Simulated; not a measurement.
# ZrS2: response to strain, part 2 of 2

Aim: deform ZrS2 (equal xy, yz and zx engineering shear strains of -1 %) and compute stress, forces and field gradients with LAPW, PAW and all-electron datasets made for the crystal.

DFT PBEsol; a database cell (COD). «Crystal datasets» are all-electron PAW datasets made for this crystal.

## (5) Datasets made for this crystal

Input file input.yaml:

```yaml
crystal:
  lattice:
    - [3.6299990406, -0.0181499952, -0.0181499952]
    - [-1.8307178772, 3.1527463824, -0.0066433593]
    - [-0.02925, -0.02925, 5.85]
  atoms:
    - { symbol: Zr, position: [0.0, 0.0, 0.0] }
    - { symbol: S, position: [0.3333333333, 0.6666666667, 0.2492] }
    - { symbol: S, position: [0.6666666667, 0.3333333333, 0.7508] }
kpoints:
  mp_grid: { grid: [8, 8, 4] }
scf:
  occupations: { method: fermi_dirac, width: 0.02 }
hamiltonian:
  xc: pbesol
  pseudopotentials: { kind: all_electron, datasets: crystal }
output:
  forces: true
  stress: true
  eigenvalues: true
  efg: { contact_densities: true }
```

Run with:

```console
$ dft run input.yaml --threads 1 --pin off --max-ram 4096MiB --backend cpu --events-out ev --progress --plain --runs-dir out
```

The log of the run:

```text
hamiltonian.pseudopotentials.datasets: crystal makes datasets for this crystal and solves the spheres of its atoms anew in each pass: cutoff 240.0 eV, the density's 960.0 eV; for an error of 0.50 meV an atom under PBE, 1.5 meV for the cell; an energy difference from a run of another recipe may be off by several times the error for the cell, under r2SCAN by more, where some 0.1 meV an atom stays at smaller errors; S in spheres of 1.185 Å, 6 of its electrons in bands; Zr in spheres of 1.349 Å, 12 of its electrons in bands
Zr: output.efg is read without spin–orbit coupling, which moves field gradients at and beside such atoms by some per cent and up to a factor of two; PAW files take it under magnetization.noncollinear and magnetization.spin_orbit
Engine: dft
Pseudopotentials: kind: all_electron
Pseudopotential: Zr, paw, valence charge 12, recommended cutoff 240 eV (normal), Koelling and Harmon's equation, gaussian nucleus
Pseudopotential: S, paw, valence charge 6, recommended cutoff 240 eV (normal), Koelling and Harmon's equation, gaussian nucleus
Functional definition: PBEsol
  exchange = pbesol_x
  correlation = pbesol_c
Crystal: 3 atoms, lattice volume = 66.752 Å³
Basis set: ecut = 240 eV, 567 PW (Γ), exchange–correlation on 40×40×60 points (8 copies of the dense FFT grid, shifted against one another)
Bands: 16, of which v1, the nominal top of the filled ones, is band 12 counted from 1 (11 counted from 0)
Symmetry: 2 space group operations
Space group: P-1 (ITA 2), of the structure as read, at distance tolerance 4.1e-5 Å
k-points: 132 of 256
Non-local potential: Zr, projectors of the file, l = 0: 2, l = 1: 2, l = 2: 2
Non-local potential: S, projectors of the file, l = 0: 1, l = 1: 1, l = 2: 2
PAW form: soft (Blöchl's): semilocal exchange-correlation on the pseudo side does not see the compensation charge
PAW one-centre angular grid: Zr, 590 points (default); XC on its mesh's 1885 points in the sphere
PAW one-centre angular grid: S, 110 points (default); XC on its mesh's 1939 points in the sphere
Initial density: superposition of atomic densities (neutral atoms: chi_scale 0, normalization atom)
Initial wavefunctions: pseudopotential atomic-orbital guess
Functional: x = pbesol(κ = 0.804, μ = 0.12345679012345678), c = pbesol(β = 0.046)
iter 1 solved again at ethr=1.08e-2 eV; its pass at ethr=1.00e-1 eV (dr2=2.59e0 eV) is discarded
SCF iter   1: F=—  HF=-119568.393130 eV  |F-HF|=—  |Δ(HF+E_count)|=         —  Δρ=4.96e-2  dr2=2.57e0  ethr=1.08e-2  ⟨swp⟩=2.1  Hψ=11078  notcnv=0
preconditioner: auto → Resta (q_TF=auto, 2.301 Å⁻¹)  ε∞=5.5  [insulator: Δε(μ)=1.500 eV  Ē_g=8.570 eV  σ=0.020 eV  W_gap=1.00  n_scr=22 (ndim 8)  ℏωp=18.2 eV  f_vac=0.000  D(μ)=0.00/eV (n_scr^D=0)  ε∞_Penn≈5.5]
SCF iter   2: F=—  HF=-119567.781545 eV  |F-HF|=—  |Δ(HF+E_count)|=   6.12e-1  Δρ=2.13e-2  dr2=4.21e-1  ethr=1.07e-2  ⟨swp⟩=2.8  Hψ=4421  notcnv=0  defer=4
iter 3 solved again at ethr=1.50e-4 eV; its pass at ethr=1.75e-3 eV (dr2=3.60e-2 eV) is discarded
SCF iter   3: F=—  HF=-119567.688653 eV  |F-HF|=—  |Δ(HF+E_count)|=   9.29e-2  Δρ=7.37e-3  dr2=3.64e-2  ethr=1.50e-4  ⟨swp⟩=2.5  Hψ=10945  notcnv=0  defer=16
SCF iter   4: F=—  HF=-119567.688802 eV  |F-HF|=—  |Δ(HF+E_count)|=   1.49e-4  Δρ=1.63e-3  dr2=2.51e-3  ethr=1.50e-4  ⟨swp⟩=2.3  Hψ=4267  notcnv=0  defer=19
SCF iter   5: F=—  HF=-119567.690640 eV  |F-HF|=—  |Δ(HF+E_count)|=   1.84e-3  Δρ=4.91e-4  dr2=1.92e-4  ethr=1.05e-5  ⟨swp⟩=3.5  Hψ=5966  notcnv=0  defer=38
SCF iter   6: F=—  HF=-119567.690769 eV  |F-HF|=—  |Δ(HF+E_count)|=   1.29e-4  Δρ=1.74e-4  dr2=4.28e-5  ethr=8.01e-7  ⟨swp⟩=3.2  Hψ=4554  notcnv=0  defer=25
SCF iter   7: F=—  HF=-119567.690807 eV  |F-HF|=—  |Δ(HF+E_count)|=   3.75e-5  Δρ=7.64e-5  dr2=6.74e-6  ethr=1.78e-7  ⟨swp⟩=3.2  Hψ=4400  notcnv=0  defer=22
SCF iter   8: F=—  HF=-119567.690810 eV  |F-HF|=—  |Δ(HF+E_count)|=   2.82e-6  Δρ=1.23e-5  dr2=1.46e-7  ethr=2.81e-8  ⟨swp⟩=3.2  Hψ=4519  notcnv=0  defer=18
SCF iter   9: F=-119567.690810 eV  HF=-119567.690810 eV  |F-HF|=6.59e-9  |Δ(HF+E_count)|=   2.94e-7  Δρ=4.66e-6  dr2=2.77e-8  ethr=6.08e-10  ⟨swp⟩=3.2  Hψ=4783  notcnv=0  defer=13
SCF 1 converged in 9 iterations: F = -119567.690807 eV  dr2 = 2.77e-8
  Residual-converged pass: ⟨swp⟩=4.0  Hψ=5554  notcnv=0  max |occ|·‖R‖ = 6.4e-6 eV (tolerance 6.5e-6 eV)  dr2=3.01e-8  dr2_onsite=5.20e-9  max |Δocc| = 8.1e-13
SCF converged after 9 iterations
Free energy (F): -119567.690807 eV
Harris-Foulkes:  -119567.690807 eV  (|F-HF|=6.59e-9)
Internal energy: -119567.690807 eV  (E = F + TS)
E sigma→0 (E₀):  -119567.690807 eV
Past the cutoff: the bands carry plane waves up to 1.75 times it, of which those up to 1.5 times it add -0.000257 eV an atom, each by itself; the spheres take 0.000150 eV an atom off the energy for waves past 1.75 times it
By the cutoff:   a pressure is off by up to 0.005 GPa (1.2 times the spheres' own share and the shells' term, over an atom's volume, and 0.004 GPa: a bound that held against runs at twice the plane waves)
Past the cutoffs: a stress includes 0.0011 GPa for waves and charges beyond them, in addition to the slope of what the spheres take
In the spheres:  the bands' charges fall short by 7.3e-7 e at most (sound up to 1e-3)
Fermi energy:    8.785017 eV
--- Per-component energies (eV) ---
  The terms above E_closure are by the made datasets' own strengths, without shells solved beside the bands.
--- Forces (eV/Å), atoms counted from 1 ---
  atom   1  Zr     0.00000000     0.00000000     0.00000000
  atom   2  S      0.06569261     0.10357181    -0.07305450
  atom   3  S     -0.06569261    -0.10357181     0.07305450
  max |Σ_I F_I| component: 0.00e0 eV/Å
--- Stress (GPa, compression-positive) ---
       -0.600978       0.363830       0.505916
        0.363830      -0.058520       0.778727
        0.505916       0.778727      -0.339369
  P = ⅓ Tr σ = -0.3330 GPa (-3.330 kbar)
--- PAW observables at the nuclei: V_zz in 10²¹ V/m², potentials from the cell's mean, atoms counted from 1 ---
  atom   1  Zr V_zz =    -1.750086   η = 0.5343   by run symmetry: allowed
            electrostatic potential = -5918.894065 V   contact ρ = 489777.172842 e/Å³
  atom   2  S  V_zz =    -0.430762   η = 0.7891   by run symmetry: allowed
            electrostatic potential = -1632.778389 V   contact ρ = 19719.263605 e/Å³
  atom   3  S  V_zz =    -0.430762   η = 0.7891   by run symmetry: allowed
            electrostatic potential = -1632.778389 V   contact ρ = 19719.263605 e/Å³
--- Band table (eV; the first three rows and the last of 132) ---
  k-point 0: bands = ["-40.4237", "-18.5397", "-18.3737", "-18.3695", "-4.4226", "-2.8550", "3.7718", "5.5349", "5.6212", "8.2998", "8.3396", "8.4304", "9.8646", "9.9699"]
  k-point 1: bands = ["-40.4237", "-18.5400", "-18.3737", "-18.3695", "-4.2971", "-3.0602", "4.2326", "5.5587", "5.6414", "7.4924", "8.2152", "8.2751", "9.8445", "9.9498"]
  k-point 2: bands = ["-40.4237", "-18.5404", "-18.3737", "-18.3695", "-4.1192", "-3.3135", "4.9712", "5.5834", "5.6622", "6.4461", "8.1325", "8.2022", "9.8240", "9.9290"]
  k-point 131: bands = ["-40.4019", "-18.6681", "-18.4733", "-18.4321", "-3.4479", "-2.7705", "3.7302", "5.0130", "5.7425", "6.0053", "7.4953", "7.5902", "9.1330", "11.7044"]
```

Run time: 25 s. Hardware: 1 thread of Arm Neoverse V1, shared host; peak memory 0.67 GiB.

This run gives: pressure -0.33 GPa; gap on the k mesh 0.70 eV; largest force 0.143 eV/Å; Vzz Zr1 -1.75 (η = 0.53), S2 -0.43 (η = 0.79) (10²¹ V/m²).

## (6) Side by side

Stress (GPa, compression positive):

| method | xx | yy | zz | yz | xz | xy |
| --- | --- | --- | --- | --- | --- | --- |
| LAPW | -0.60 | -0.06 | -0.34 | 0.78 | 0.51 | 0.36 |
| PAW | -0.62 | -0.08 | -0.36 | 0.78 | 0.51 | 0.36 |
| crystal datasets | -0.60 | -0.06 | -0.34 | 0.78 | 0.51 | 0.36 |

Forces (eV/Å):

| atom | LAPW x | LAPW y | LAPW z | PAW x | PAW y | PAW z | crystal datasets x | crystal datasets y | crystal datasets z |
| --- | --- | --- | --- | --- | --- | --- | --- | --- | --- |
| Zr1 | 0.000 | 0.000 | 0.000 | 0.000 | 0.000 | 0.000 | 0.000 | 0.000 | 0.000 |
| S2 | 0.066 | 0.104 | -0.073 | 0.066 | 0.104 | -0.075 | 0.066 | 0.104 | -0.073 |
| S3 | -0.066 | -0.104 | 0.073 | -0.066 | -0.104 | 0.075 | -0.066 | -0.104 | 0.073 |

| method | pressure (GPa) | gap on the k mesh (eV) | largest force (eV/Å) | Vzz Zr1 (10²¹ V/m²) | Vzz S2 (10²¹ V/m²) | SCF cycles, by the record's count |
| --- | --- | --- | --- | --- | --- | --- |
| LAPW | -0.33 | 0.70 | 0.143 | – | – | 9 |
| PAW | -0.35 | 0.70 | 0.144 | -1.77 | -0.43 | 6 |
| crystal datasets | -0.33 | 0.70 | 0.143 | -1.75 | -0.43 | 9 |

## (7) What came out

This closing draws on all 2 parts.

| quantity | value |
| --- | --- |
| pressure | LAPW -0.33, PAW -0.35, crystal datasets -0.33 GPa |
| largest shear or deviatoric stress (LAPW) | 0.78 GPa |

In words: The largest part of the stress beyond the pressure is 0.78 GPa in size, in the yz component; the atoms are carried along and not relaxed. No run of the undeformed cell stands beside it, so pressure and stress hold what the given cell had before the change, as far as its symmetry allows. PAW: stress within 0.03 GPa of LAPW, forces within 2 meV/Å. Crystal datasets: stress within 0.01 GPa of LAPW, forces within 1 meV/Å.
